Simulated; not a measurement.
# C2H6FGaS: a spread of methods and bases, part 2 of 2

Gaussian basis; the settings change from run to run.

### Step 6. B2PLYP/ANO-RCC-VTZP

Set apart from the defaults: a grid of angular degree 23.

File in.yaml:

```yaml
crystal:
  periodic: [false, false, false]
  atoms:
    - {symbol: C, position_ang: [-0.691124, -0.333385, 1.174135]}
    - {symbol: C, position_ang: [0.472206, 0.514809, 0.678212]}
    - {symbol: Ga, position_ang: [0.800098, 0.397696, -1.249217]}
    - {symbol: F, position_ang: [2.095601, 1.346387, -1.968155]}
    - {symbol: S, position_ang: [-0.250615, -0.797340, -2.760524]}
    - {symbol: H, position_ang: [-0.825675, -0.228496, 2.254200]}
    - {symbol: H, position_ang: [-0.535295, -1.395737, 0.969971]}
    - {symbol: H, position_ang: [-1.633800, -0.045728, 0.701795]}
    - {symbol: H, position_ang: [0.318710, 1.574358, 0.904075]}
    - {symbol: H, position_ang: [1.408250, 0.236181, 1.171684]}
    - {symbol: H, position_ang: [-1.092955, -1.325646, -1.855576]}
basis:
  gaussian: {orbitals: ANO-RCC-VTZP, final_grid: {core_spheres: 8, valence_spheres: 7, degree: 23}}
hamiltonian: {xc: {name: B2PLYP}}
output: {forces: true}
```

Launch:

```console
$ dft run in.yaml --threads 4 --pin off --events-out ev --progress --plain --max-ram 10444MiB
```

The log of the run:

```text
Functional definition: B2PLYP
  name "B2PLYP"
  cite "Grimme, J. Chem. Phys. 124, 034108 (2006) doi:10.1063/1.2148954"
  cite "Becke, Phys. Rev. A 38, 3098 (1988) doi:10.1103/PhysRevA.38.3098"
  cite "Lee, Yang & Parr, Phys. Rev. B 37, 785 (1988) doi:10.1103/PhysRevB.37.785"
  parameter a = 0.53
  parameter c = 0.27
  exchange = (1 - a)*b88_x + a*exact_x
  correlation = (1 - c)*lyp_c + c*(mp2_os + mp2_ss)
1499 factors; integrals over basis functions are off by at most 1.2e-3 eV
mean field evaluation 1: about -68624.6516 eV, gradient 5.9e1 eV
mean field evaluation 2: about -68624.8796 eV, gradient 5.9e1 eV
mean field evaluation 4: about -68631.5755 eV, gradient 9.2e0 eV
mean field evaluation 8: about -68631.6956 eV, gradient 6.4e-1 eV
mean field evaluation 16: about -68631.6965 eV, gradient 3.7e-4 eV
mean field -68631.69648072 eV, -2522.1683254316 hartree, gradient 2.1e-6 eV, S^2 0.000000; 0 other end points of the search recorded, 0 dependent functions left out
17 core orbitals not correlated: weight in the atoms' cores, before any rotation towards them, 1.000 or more for the frozen orbitals, at most 0.000 for the correlated occupied ones
reference -68631.69668198 eV, -2522.1683328278 hartree; 20, 20 occupied and 214, 214 virtual orbitals, 1499 factors
second order -41.16068949 eV of doubles, -0.00000000 eV of singles
the calculation of the forces begins
Total energy: -68642.81006814 eV, -2522.5767422363 hartree
Relativity: scalar
Atom 0 at    -0.691124    -0.333385     1.174135 Å, force    -0.231521    -0.172070     0.080003 eV/Å
Atom 1 at     0.472206     0.514809     0.678212 Å, force     0.236420     0.194158    -0.001658 eV/Å
Atom 2 at     0.800098     0.397696    -1.249217 Å, force    -0.078135    -0.036284     0.136369 eV/Å
Atom 3 at     2.095601     1.346387    -1.968155 Å, force     0.042798     0.030598    -0.022409 eV/Å
Atom 4 at    -0.250615    -0.797340    -2.760524 Å, force    -0.036080    -0.031815    -0.001388 eV/Å
Atom 5 at    -0.825675    -0.228496     2.254200 Å, force     0.028047    -0.000688    -0.117532 eV/Å
Atom 6 at    -0.535295    -1.395737     0.969971 Å, force    -0.015949     0.109676     0.025329 eV/Å
Atom 7 at    -1.633800    -0.045728     0.701795 Å, force     0.098438    -0.029132     0.051983 eV/Å
Atom 8 at     0.318710     1.574358     0.904075 Å, force     0.011407    -0.108996    -0.039914 eV/Å
Atom 9 at     1.408250     0.236181     1.171684 Å, force    -0.094478     0.019890    -0.067115 eV/Å
Atom 10 at    -1.092955    -1.325646    -1.855576 Å, force     0.039053     0.024663    -0.043667 eV/Å
Dipole moment:    -0.395469    -0.203685     0.639657 e Å
```

It took 33 s on 4 threads of Arm Neoverse V1, shared host; peak memory 1.1 GiB.

Largest force 0.306 eV/Å, dipole 3.74 D.

### Step 7. B3LYP5/cc-pVDZ

Set apart from the defaults: a grid of angular degree 23, the search for lower states set to full.

in.yaml, as its differences from that of step 6:

```diff
@@ -15,4 +15,4 @@
 basis:
-  gaussian: {orbitals: ANO-RCC-VTZP, final_grid: {core_spheres: 8, valence_spheres: 7, degree: 23}}
-hamiltonian: {xc: {name: B2PLYP}}
-output: {forces: true}
+  gaussian: {orbitals: cc-pVDZ, final_grid: {core_spheres: 8, valence_spheres: 7, degree: 23}}
+hamiltonian: {xc: {name: B3LYP5}}
+scf: {lower_state_search: full}
```

Launched as before.

The log of the run:

```text
Functional definition: B3LYP5
  name "B3LYP5"
  cite "Stephens, Devlin, Chabalowski & Frisch, J. Phys. Chem. 98, 11623 (1994) doi:10.1021/j100096a001"
  cite "Becke, Phys. Rev. A 38, 3098 (1988) doi:10.1103/PhysRevA.38.3098"
  cite "Lee, Yang & Parr, Phys. Rev. B 37, 785 (1988) doi:10.1103/PhysRevB.37.785"
  cite "Vosko, Wilk & Nusair, Can. J. Phys. 58, 1200 (1980) doi:10.1139/p80-159"
  parameter a0 = 0.2
  parameter ax = 0.72
  parameter ac = 0.81
  exchange = (1 - a0 - ax)*slater_x + ax*b88_x + a0*exact_x
  correlation = (1 - ac)*vwn5_c + ac*lyp_c
1170 factors; integrals over basis functions are off by at most 1.3e-3 eV
mean field evaluation 1: about -68088.5732 eV, gradient 6.4e1 eV
mean field evaluation 2: about -68088.7497 eV, gradient 6.4e1 eV
mean field evaluation 4: about -68097.5323 eV, gradient 1.5e1 eV
mean field evaluation 8: about -68097.9694 eV, gradient 1.3e0 eV
mean field evaluation 16: about -68097.9739 eV, gradient 2.4e-4 eV
mean field -68097.97387456 eV, -2502.5543814254 hartree, gradient 1.4e-5 eV, S^2 0.000000; 0 other end points of the search recorded, 0 dependent functions left out
reference -68097.97419931 eV, -2502.5543933599 hartree; 37, 37 occupied and 80, 80 virtual orbitals, 1170 factors
Total energy: -68097.97419931 eV, -2502.5543933599 hartree
```

Run time: 1.4 s. Hardware: 4 threads of Arm Neoverse V1, shared host.

### Step 8. RPA/def2-SVP

Set apart from the defaults: charge -1, multiplicity 2, restricted open-shell orbitals, correlated electrons set to outside_noble_gas, high accuracy.

in.yaml, as its differences from that of step 7:

```diff
@@ -15,4 +15,7 @@
 basis:
-  gaussian: {orbitals: cc-pVDZ, final_grid: {core_spheres: 8, valence_spheres: 7, degree: 23}}
-hamiltonian: {xc: {name: B3LYP5}}
-scf: {lower_state_search: full}
+  gaussian: {orbitals: def2-SVP}
+total_charge: -1
+magnetization: {spin_polarized: false, initial_magnetization: 1}
+hamiltonian: {xc: {name: HF}}
+correlation: {method: rpa, electrons: outside_noble_gas}
+accuracy: high
```

Launched as before.

The log of the run:

```text
Functional definition: HF
  name "HF"
  cite "Fock, Z. Phys. 61, 126 (1930) doi:10.1007/BF01340294"
  parent pbe
  exchange = exact_x
  correlation = 0
2736 factors; integrals over basis functions are off by at most 1.1e-8 eV
mean field evaluation 1: about -67997.0844 eV, gradient 2.5e1 eV
mean field evaluation 2: about -67997.1859 eV, gradient 2.6e1 eV
mean field evaluation 4: about -67999.3880 eV, gradient 3.8e0 eV
mean field evaluation 8: about -67999.4431 eV, gradient 2.3e-1 eV
mean field evaluation 16: about -67999.5236 eV, gradient 1.1e1 eV
mean field evaluation 32: about -68000.1145 eV, gradient 2.4e-8 eV
mean field evaluation 64: about -68000.1137 eV, gradient 1.9e-1 eV
mean field -68000.11449756 eV, -2498.9581156522 hartree, gradient 2.5e-8 eV, S^2 0.750000; 4 other end points of the search recorded, 0 dependent functions left out
mean field evaluation 96: about -68000.1747 eV, gradient 4.1e-3 eV
mean field evaluation 128: about -67999.5781 eV, gradient 8.4e0 eV
22 core orbitals not correlated, not the lowest: weight in the atoms' cores, before any rotation towards them, 0.956 or more for the frozen orbitals, at most 0.040 for the correlated occupied ones
reference -68000.11449756 eV, -2498.9581156522 hartree; 16, 15 occupied and 84, 85 virtual orbitals, 2736 factors
Total energy: -68021.65446016 eV, -2499.7496946774 hartree
```

It took 20 s on 4 threads of Arm Neoverse V1, shared host; peak memory 0.8 GiB.

### Step 9. PBEsol/def2-TZVPD

This run has finite nuclei, D3(BJ) dispersion, the search for lower states set to light.

in.yaml, as its differences from that of step 8:

```diff
@@ -15,7 +15,4 @@
 basis:
-  gaussian: {orbitals: def2-SVP}
-total_charge: -1
-magnetization: {spin_polarized: false, initial_magnetization: 1}
-hamiltonian: {xc: {name: HF}}
-correlation: {method: rpa, electrons: outside_noble_gas}
-accuracy: high
+  gaussian: {orbitals: def2-TZVPD, nuclear_model: gaussian}
+hamiltonian: {xc: {name: PBEsol}, dispersion: d3bj}
+scf: {lower_state_search: light}
```

The command is unchanged.

The log of the run:

```text
Functional definition: PBEsol
  name "PBEsol"
  cite "Perdew et al., Phys. Rev. Lett. 100, 136406 (2008) doi:10.1103/PhysRevLett.100.136406"
  cite "Perdew, Burke & Ernzerhof, Phys. Rev. Lett. 77, 3865 (1996) doi:10.1103/PhysRevLett.77.3865"
  parent pbesol
  exchange = pbesol_x
  correlation = pbesol_c
1520 factors; their error is unknown
mean field evaluation 1: about -67998.4422 eV, gradient 9.1e1 eV
mean field evaluation 2: about -67948.2269 eV, gradient 1.8e2 eV
mean field evaluation 4: about -68013.8592 eV, gradient 2.2e1 eV
mean field evaluation 8: about -68014.6979 eV, gradient 2.1e-1 eV
mean field evaluation 16: about -68014.6537 eV, gradient 3.9e-4 eV
mean field -68014.65373343 eV, -2499.4924227154 hartree, gradient 6.8e-5 eV, S^2 0.000000; 0 other end points of the search recorded, 0 dependent functions left out
reference -68014.65380413 eV, -2499.4924253135 hartree; 37, 37 occupied and 231, 231 virtual orbitals, 1520 factors
Total energy: -68014.75389284 eV, -2499.4961035060 hartree
```

Wall time 3.7 s (4 threads of Arm Neoverse V1, shared host).

### Step 10. revPBE/cc-pVTZ-DK

Options: unrestricted orbitals, high accuracy.

in.yaml, as its differences from that of step 9:

```diff
@@ -15,4 +15,6 @@
 basis:
-  gaussian: {orbitals: def2-TZVPD, nuclear_model: gaussian}
-hamiltonian: {xc: {name: PBEsol}, dispersion: d3bj}
-scf: {lower_state_search: light}
+  gaussian: {orbitals: cc-pVTZ-DK}
+magnetization: {spin_polarized: true, initial_magnetization: 0}
+hamiltonian: {xc: {name: revPBE}}
+accuracy: high
+output: {forces: true}
```

Launched as before.

The log of the run:

```text
Functional definition: revPBE
  name "revPBE"
  cite "Zhang & Yang, Phys. Rev. Lett. 80, 890 (1998) doi:10.1103/PhysRevLett.80.890"
  cite "Perdew, Burke & Ernzerhof, Phys. Rev. Lett. 77, 3865 (1996) doi:10.1103/PhysRevLett.77.3865"
  parameter kappa = 1.245
  parameter beta = 0.06672455060314922
  exchange = pbe_x(kappa = kappa, mu = beta*pi^2/3)
  correlation = pbe_c(beta = beta)
4412 factors; integrals over basis functions are off by at most 2.0e-8 eV
mean field evaluation 1: about -68635.9859 eV, gradient 6.1e1 eV
mean field evaluation 2: about -68593.3116 eV, gradient 1.1e2 eV
mean field evaluation 4: about -68650.4816 eV, gradient 1.2e1 eV
mean field evaluation 8: about -68651.0230 eV, gradient 3.9e-1 eV
mean field evaluation 16: about -68651.0239 eV, gradient 6.4e-5 eV
mean field -68651.02385518 eV, -2522.8785933425 hartree, gradient 7.3e-8 eV, S^2 0.000000; 0 other end points of the search recorded, 0 dependent functions left out
the calculation of the forces begins
reference -68651.02386060 eV, -2522.8785935417 hartree; 37, 37 occupied and 214, 214 virtual orbitals, 4412 factors
Total energy: -68651.02386060 eV, -2522.8785935417 hartree
Relativity: scalar
Atom 0 at    -0.691124    -0.333385     1.174135 Å, force    -0.110947    -0.085933     0.027260 eV/Å
Atom 1 at     0.472206     0.514809     0.678212 Å, force     0.086199     0.086033     0.063411 eV/Å
Atom 2 at     0.800098     0.397696    -1.249217 Å, force    -0.269370    -0.174332     0.263052 eV/Å
Atom 3 at     2.095601     1.346387    -1.968155 Å, force     0.506886     0.368822    -0.286251 eV/Å
Atom 4 at    -0.250615    -0.797340    -2.760524 Å, force     0.029857    -0.082771    -0.527747 eV/Å
Atom 5 at    -0.825675    -0.228496     2.254200 Å, force    -0.034404     0.022356     0.253956 eV/Å
Atom 6 at    -0.535295    -1.395737     0.969971 Å, force     0.017552    -0.231404    -0.026127 eV/Å
Atom 7 at    -1.633800    -0.045728     0.701795 Å, force    -0.212288     0.050628    -0.082803 eV/Å
Atom 8 at     0.318710     1.574358     0.904075 Å, force    -0.023371     0.235002     0.024104 eV/Å
Atom 9 at     1.408250     0.236181     1.171684 Å, force     0.215051    -0.058271     0.081422 eV/Å
Atom 10 at    -1.092955    -1.325646    -1.855576 Å, force    -0.205167    -0.130132     0.209722 eV/Å
Dipole moment:    -0.349927    -0.171784     0.606997 e Å
```

Run time: 28 s. Hardware: 4 threads of Arm Neoverse V1, shared host; peak memory 1.8 GiB.

Largest force 0.689 eV/Å, dipole 3.46 D, ⟨S²⟩ 0.000.

### Step 11. The runs in one table

```csv
level,charge,multiplicity,geometry,functions,energy (eV),time
r2SCAN50/def2-mTZVP,0,1,relaxed,133,-68100.429,3.6 s
B2PLYP/ANO-RCC-VTZP,0,1,relaxed,251,-68642.811,6.4 min
revPBE0/def2-mTZVP,0,1,relaxed,133,-68099.154,1.9 s
B2GP-PLYP/6-31G,0,1,shaken,81,-68064.943,4.5 s
B2PLYP/ANO-RCC-VTZP,0,1,relaxed,251,-68642.810,33 s
B3LYP5/cc-pVDZ,0,1,relaxed,117,-68097.974,1.4 s
RPA/def2-SVP,-1,2,relaxed,122,-68021.654,20 s
PBEsol/def2-TZVPD,0,1,relaxed,268,-68014.754,3.7 s
revPBE/cc-pVTZ-DK,0,1,relaxed,251,-68651.024,28 s
```

### Step 12. Results

This closing draws on all 2 parts.

| quantity | value |
| --- | --- |
| runs | 9 |
| quickest | B3LYP5/cc-pVDZ, 1.4 s |
| slowest | B2PLYP/ANO-RCC-VTZP, 6.4 min |
| spread of total energies, same state and geometry | 636.3 eV |
| dipole, same state and geometry | 3.46 to 3.99 D |

Run time spans a factor of 263, from B3LYP5/cc-pVDZ to B2PLYP/ANO-RCC-VTZP. The jobs differ in tasks and options as well as level. The totals spread over 636 eV; they can't be compared across methods or bases. Some of these runs are scalar-relativistic and others not, which shifts the totals of all-electron atoms past neon by eV; core potentials, where a basis has them, take the core out of the total altogether. At the PBE0-D4/def2-TZVP geometry and in the same state, runs without warnings or point charges leave forces up to 0.69 eV/Å (revPBE/cc-pVTZ-DK). At that geometry and state the dipole changes by 15 % between the lowest and highest value.
